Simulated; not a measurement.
# The arsenic atom (quartet): density functionals in def2-QZVPP, part 2 of 2

Gaussian basis; def2-QZVPP, all electrons in the functionals, frozen cores in the correlation of double hybrids and RPA.

## (10) r2SCANh (unrestricted)

Input file in.yaml:

```yaml
crystal:
  periodic: [false, false, false]
  atoms:
    - {symbol: As, position_ang: [0.000000, 0.000000, 0.000000]}
basis:
  gaussian: {orbitals: "def2-QZVPP.json"}
magnetization: {spin_polarized: true, initial_magnetization: 3}
hamiltonian: {xc: {name: r2SCANh}}
```

On the command line:

```sh
> dft run in.yaml --threads 1 --pin off --events-out ev --progress --plain --max-ram 2611MiB
```

What it wrote, shortened:

```text
Functional definition: r2SCANh
  name "r2SCANh"
  cite "Bursch, Neugebauer, Ehlert & Grimme, J. Chem. Phys. 156, 134105 (2022) doi:10.1063/5.0086040"
  cite "Furness, Kaplan, Ning, Perdew & Sun, J. Phys. Chem. Lett. 11, 8208 (2020) doi:10.1021/acs.jpclett.0c02405"
  cite "Furness, Kaplan, Ning, Perdew & Sun, J. Phys. Chem. Lett. 11, 9248 (2020) doi:10.1021/acs.jpclett.0c03077"
  parent r2scan
[...]
505 factors; their error is unknown
[...]
mean field -60840.39928591 eV, -2235.8434346533 hartree, gradient 2.0e-5 eV, S^2 3.750714; 0 other end points of the search recorded, 0 dependent functions left out
reference -60840.39929581 eV, -2235.8434350173 hartree; 18, 15 occupied and 71, 74 virtual orbitals, 505 factors
Total energy: -60840.39929581 eV, -2235.8434350173 hartree
```

Run time: 2.4 s. Hardware: 1 thread of Intel Xeon, shared host.

From the report: ⟨S²⟩ of the determinant 3.751 (pure quartet: 3.75).

## (11) r2SCAN0 (unrestricted)

Edit in.yaml of step 10 so:

```diff
@@ -7,2 +7,2 @@
 magnetization: {spin_polarized: true, initial_magnetization: 3}
-hamiltonian: {xc: {name: r2SCANh}}
+hamiltonian: {xc: {name: r2SCAN0}}
```

The command is unchanged.

What it wrote, shortened:

```text
Functional definition: r2SCAN0
  name "r2SCAN0"
  cite "Bursch, Neugebauer, Ehlert & Grimme, J. Chem. Phys. 156, 134105 (2022) doi:10.1063/5.0086040"
  cite "Furness, Kaplan, Ning, Perdew & Sun, J. Phys. Chem. Lett. 11, 8208 (2020) doi:10.1021/acs.jpclett.0c02405"
  cite "Furness, Kaplan, Ning, Perdew & Sun, J. Phys. Chem. Lett. 11, 9248 (2020) doi:10.1021/acs.jpclett.0c03077"
  parent r2scan
[...]
556 factors; their error is unknown
[...]
mean field -60840.24245906 eV, -2235.8376713731 hartree, gradient 2.7e-5 eV, S^2 3.750690; 0 other end points of the search recorded, 0 dependent functions left out
reference -60840.24246754 eV, -2235.8376716846 hartree; 18, 15 occupied and 71, 74 virtual orbitals, 556 factors
Total energy: -60840.24246754 eV, -2235.8376716846 hartree
```

Run time: 2.2 s. Hardware: 1 thread of Intel Xeon, shared host.

From the report: ⟨S²⟩ of the determinant 3.751 (pure quartet: 3.75).

## (12) BHLYP (unrestricted)

Edit in.yaml of step 11 so:

```diff
@@ -7,2 +7,2 @@
 magnetization: {spin_polarized: true, initial_magnetization: 3}
-hamiltonian: {xc: {name: r2SCAN0}}
+hamiltonian: {xc: {name: BHLYP}}
```

Launched as before.

What it wrote:

```text
Functional definition: BHLYP
  name "BHLYP"
  cite "Becke, J. Chem. Phys. 98, 1372 (1993) doi:10.1063/1.464304"
  cite "Becke, Phys. Rev. A 38, 3098 (1988) doi:10.1103/PhysRevA.38.3098"
  cite "Lee, Yang & Parr, Phys. Rev. B 37, 785 (1988) doi:10.1103/PhysRevB.37.785"
  parameter a = 0.5
  exchange = (1 - a)*b88_x + a*exact_x
  correlation = lyp_c
625 factors; their error is unknown
mean field evaluation 1: about -60840.1648 eV, gradient 3.1e0 eV
mean field evaluation 2: about -60840.2021 eV, gradient 5.8e-1 eV
mean field evaluation 4: about -60840.2041 eV, gradient 1.2e-2 eV
mean field evaluation 8: about -60840.4900 eV, gradient 2.5e-4 eV
mean field -60840.49004628 eV, -2235.8467700355 hartree, gradient 3.0e-5 eV, S^2 3.750552; 0 other end points of the search recorded, 0 dependent functions left out
reference -60840.49014370 eV, -2235.8467736155 hartree; 18, 15 occupied and 71, 74 virtual orbitals, 625 factors
Total energy: -60840.49014370 eV, -2235.8467736155 hartree
```

Run time: 1.4 s. Hardware: 1 thread of Intel Xeon, shared host.

From the report: ⟨S²⟩ of the determinant 3.751 (pure quartet: 3.75).

## (13) CAM-B3LYP (unrestricted)

Edit in.yaml of step 12 so:

```diff
@@ -7,2 +7,2 @@
 magnetization: {spin_polarized: true, initial_magnetization: 3}
-hamiltonian: {xc: {name: BHLYP}}
+hamiltonian: {xc: {name: CAM-B3LYP}}
```

The command is unchanged.

What it wrote, shortened:

```text
Functional definition: CAM-B3LYP
  name "CAM-B3LYP"
  cite "Yanai, Tew & Handy, Chem. Phys. Lett. 393, 51 (2004) doi:10.1016/j.cplett.2004.06.011"
  cite "Iikura, Tsuneda, Yanai & Hirao, J. Chem. Phys. 115, 3540 (2001) doi:10.1063/1.1383587"
  cite "Becke, Phys. Rev. A 38, 3098 (1988) doi:10.1103/PhysRevA.38.3098"
  cite "Lee, Yang & Parr, Phys. Rev. B 37, 785 (1988) doi:10.1103/PhysRevB.37.785"
  cite "Vosko, Wilk & Nusair, Can. J. Phys. 58, 1200 (1980) doi:10.1139/p80-159"
[...]
  # Exact exchange under (alpha + beta erf(omega r))/r, Becke's under what is left of 1/r.
[...]
524 factors; their error is unknown
85 factors; integrals over basis functions are off by at most 2.4e-4 eV
[...]
mean field -60844.12122820 eV, -2235.9802135099 hartree, gradient 1.9e-5 eV, S^2 3.750472; 0 other end points of the search recorded, 0 dependent functions left out
reference -60844.12129827 eV, -2235.9802160846 hartree; 18, 15 occupied and 71, 74 virtual orbitals, 524 factors
Total energy: -60844.12129827 eV, -2235.9802160846 hartree
```

Wall time 1.7 s (1 thread of Intel Xeon, shared host).

From the report: ⟨S²⟩ of the determinant 3.750 (pure quartet: 3.75).

## (14) wB97X-V (unrestricted)

Edit in.yaml of step 13 so:

```diff
@@ -7,2 +7,2 @@
 magnetization: {spin_polarized: true, initial_magnetization: 3}
-hamiltonian: {xc: {name: CAM-B3LYP}}
+hamiltonian: {xc: {name: wB97X-V}}
```

Launched as before.

What it wrote, shortened:

```text
Functional definition: wB97X-V
  name "wB97X-V"
  cite "Mardirossian & Head-Gordon, Phys. Chem. Chem. Phys. 16, 9904 (2014) doi:10.1039/C3CP54374A"
  cite "Becke, J. Chem. Phys. 107, 8554 (1997) doi:10.1063/1.475007"
  cite "Vydrov & Van Voorhis, J. Chem. Phys. 133, 244103 (2010) doi:10.1063/1.3521275"
[...]
      + integral(e_c_pw_opposite_spin*poly(b97_u_opposite, cos0, cos1)) + vv10(b, c)
519 factors; their error is unknown
81 factors; integrals over basis functions are off by at most 1.4e-4 eV
[...]
mean field -60834.93417002 eV, -2235.6425953490 hartree, gradient 2.7e-6 eV, S^2 3.750463; 0 other end points of the search recorded, 0 dependent functions left out
reference -60834.93417174 eV, -2235.6425954120 hartree; 18, 15 occupied and 71, 74 virtual orbitals, 519 factors
Total energy: -60834.93417174 eV, -2235.6425954120 hartree
```

Wall time 3 s (1 thread of Intel Xeon, shared host).

From the report: ⟨S²⟩ of the determinant 3.750 (pure quartet: 3.75).

## (15) wB97M-V (unrestricted)

Edit in.yaml of step 14 so:

```diff
@@ -7,2 +7,3 @@
 magnetization: {spin_polarized: true, initial_magnetization: 3}
-hamiltonian: {xc: {name: wB97X-V}}
+hamiltonian: {xc: {name: wB97M-V}}
+output: {orbitals: {seedname: orbitals}}
```

The command is unchanged.

What it wrote, shortened:

```text
Functional definition: wB97M-V
  name "wB97M-V"
  cite "Mardirossian & Head-Gordon, J. Chem. Phys. 144, 214110 (2016) doi:10.1063/1.4952647"
  cite "Becke, J. Chem. Phys. 107, 8554 (1997) doi:10.1063/1.475007"
  cite "Vydrov & Van Voorhis, J. Chem. Phys. 133, 244103 (2010) doi:10.1063/1.3521275"
  # Of w^i u^j: cxij and so on, Table III.
[...]
  gx(w, u) = 1 - cx + cx01*u + cx10*w
  gss(w, u) = css00 + css04*u^4 + css10*w + css20*w^2 + css43*w^4*u^3
  gos(w, u) = cos00 + cos10*w + (cos20 + cos21*u)*w^2 + (cos60 + cos61*u)*w^6
[...]
      + integral(e_c_pw_mod_opposite_spin*gos(b97_w_opposite, b97_u_opposite)) + vv10(b, c)
519 factors; their error is unknown
81 factors; integrals over basis functions are off by at most 1.4e-4 eV
[...]
mean field -60837.44287522 eV, -2235.7347885645 hartree, gradient 8.4e-5 eV, S^2 3.750609; 0 other end points of the search recorded, 0 dependent functions left out
reference -60837.44290057 eV, -2235.7347894961 hartree; 18, 15 occupied and 71, 74 virtual orbitals, 519 factors
Total energy: -60837.44290057 eV, -2235.7347894961 hartree
```

Run time: 3.2 s. Hardware: 1 thread of Intel Xeon, shared host.

From the report: ⟨S²⟩ of the determinant 3.751 (pure quartet: 3.75).

## (16) HSE06 (unrestricted)

Edit in.yaml of step 15 so:

```diff
@@ -7,3 +7,2 @@
 magnetization: {spin_polarized: true, initial_magnetization: 3}
-hamiltonian: {xc: {name: wB97M-V}}
-output: {orbitals: {seedname: orbitals}}
+hamiltonian: {xc: {name: HSE06}}
```

The command is unchanged.

What it wrote, shortened:

```text
Functional definition: HSE06
  name "HSE06"
  cite "Heyd, Scuseria & Ernzerhof, J. Chem. Phys. 118, 8207 (2003) doi:10.1063/1.1564060"
  cite "Krukau, Vydrov, Izmaylov & Scuseria, J. Chem. Phys. 125, 224106 (2006) doi:10.1063/1.2404663"
  cite "Heyd & Scuseria, J. Chem. Phys. 120, 7274 (2004) doi:10.1063/1.1668634"
  cite "Ernzerhof & Perdew, J. Chem. Phys. 109, 3313 (1998) doi:10.1063/1.476928"
  cite "Perdew, Burke & Ernzerhof, Phys. Rev. Lett. 77, 3865 (1996) doi:10.1103/PhysRevLett.77.3865"
  parent pbe
[...]
  # The whole range is PBE's own exchange, as in plane waves. The composition of these papers is wPBEh.
[...]
556 factors; their error is unknown
26 factors; integrals over basis functions are off by at most 1.6e-6 eV
[...]
mean field -60833.49808583 eV, -2235.5898202283 hartree, gradient 1.2e-5 eV, S^2 3.750651; 0 other end points of the search recorded, 0 dependent functions left out
reference -60833.49811293 eV, -2235.5898212240 hartree; 18, 15 occupied and 71, 74 virtual orbitals, 556 factors
Total energy: -60833.49811293 eV, -2235.5898212240 hartree
```

Run time: 1.8 s. Hardware: 1 thread of Intel Xeon, shared host.

From the report: ⟨S²⟩ of the determinant 3.751 (pure quartet: 3.75).

## (17) B2PLYP (unrestricted)

Edit in.yaml of step 16 so:

```diff
@@ -7,2 +7,3 @@
 magnetization: {spin_polarized: true, initial_magnetization: 3}
-hamiltonian: {xc: {name: HSE06}}
+hamiltonian: {xc: {name: B2PLYP}}
+correlation: {electrons: outside_noble_gas}
```

Launched as before.

What it wrote, shortened:

```text
Functional definition: B2PLYP
  name "B2PLYP"
  cite "Grimme, J. Chem. Phys. 124, 034108 (2006) doi:10.1063/1.2148954"
  cite "Becke, Phys. Rev. A 38, 3098 (1988) doi:10.1103/PhysRevA.38.3098"
  cite "Lee, Yang & Parr, Phys. Rev. B 37, 785 (1988) doi:10.1103/PhysRevB.37.785"
[...]
589 factors; integrals over basis functions are off by at most 1.6e-4 eV
[...]
mean field -60828.96056229 eV, -2235.4230693138 hartree, gradient 1.6e-6 eV, S^2 3.750637; 0 other end points of the search recorded, 0 dependent functions left out
14 core orbitals not correlated: weight in the atoms' cores, before any rotation towards them, 1.000 or more for the frozen orbitals, at most 0.000 for the correlated occupied ones
reference -60828.96065424 eV, -2235.4230726930 hartree; 4, 1 occupied and 71, 74 virtual orbitals, 589 factors
second order -2.54289287 eV of doubles, -0.00000000 eV of singles
Total energy: -60829.64723532 eV, -2235.4483040821 hartree
```

Run time: 2.6 s. Hardware: 1 thread of Intel Xeon, shared host.

From the report: ⟨S²⟩ of the determinant 3.751 (pure quartet: 3.75).

## (18) PBE-QIDH (unrestricted)

Edit in.yaml of step 17 so:

```diff
@@ -7,3 +7,3 @@
 magnetization: {spin_polarized: true, initial_magnetization: 3}
-hamiltonian: {xc: {name: B2PLYP}}
+hamiltonian: {xc: {name: PBE-QIDH}}
 correlation: {electrons: outside_noble_gas}
```

Launched as before.

What it wrote, shortened:

```text
Functional definition: PBE-QIDH
  name "PBE-QIDH"
  cite "Brémond, Sancho-García, Pérez-Jiménez & Adamo, J. Chem. Phys. 141, 031101 (2014) doi:10.1063/1.4890314"
  cite "Perdew, Burke & Ernzerhof, Phys. Rev. Lett. 77, 3865 (1996) doi:10.1103/PhysRevLett.77.3865"
[...]
589 factors; integrals over basis functions are off by at most 1.6e-4 eV
[...]
mean field -60822.63015506 eV, -2235.1904311390 hartree, gradient 1.0e-6 eV, S^2 3.750798; 0 other end points of the search recorded, 0 dependent functions left out
14 core orbitals not correlated: weight in the atoms' cores, before any rotation towards them, 1.000 or more for the frozen orbitals, at most 0.000 for the correlated occupied ones
reference -60822.63016334 eV, -2235.1904314432 hartree; 4, 1 occupied and 71, 74 virtual orbitals, 589 factors
second order -2.36779968 eV of doubles, -0.00000000 eV of singles
Total energy: -60823.41942990 eV, -2235.2194364543 hartree
```

It took 2.6 s on 1 thread of Intel Xeon, shared host.

From the report: ⟨S²⟩ of the determinant 3.751 (pure quartet: 3.75).

## (19) Side by side

```tsv
functional	energy (eV)	⟨S²⟩	time
SPW92	-60750.9787	3.750	0.65 s
PBE	-60831.6390	3.751	0.95 s
BLYP	-60842.1850	3.750	1 s
revPBE	-60836.0780	3.751	0.86 s
r2SCAN	-60840.5131	3.751	2.1 s
B97M-V	-60829.3487	3.753	2.7 s
PBE0	-60833.4301	3.751	1.5 s
B3LYP	-60841.9000	3.750	1.5 s
r2SCANh	-60840.3993	3.751	2.4 s
r2SCAN0	-60840.2425	3.751	2.2 s
BHLYP	-60840.4901	3.751	1.4 s
CAM-B3LYP	-60844.1213	3.750	1.7 s
wB97X-V	-60834.9342	3.750	3 s
wB97M-V	-60837.4429	3.751	3.2 s
HSE06	-60833.4981	3.751	1.8 s
B2PLYP	-60829.6472	3.751	2.6 s
PBE-QIDH	-60823.4194	3.751	2.6 s
```

Orbital levels of the runs that wrote orbitals: PBE HOMO -5.94, LUMO -3.64 eV; PBE0 HOMO -7.13, LUMO -2.62 eV; wB97M-V HOMO -9.10, LUMO -0.82 eV.

## (20) Summary of results

This closing draws on all 2 parts.

| quantity | value |
| --- | --- |
| spread of total energies | 93.1 eV |
| quickest, slowest | SPW92 0.65 s, wB97M-V 3.2 s |

In words: Total energies of different functionals can't be ranked; only differences within one functional count. These atomic energies are the zero for atomisation energies at the same level.
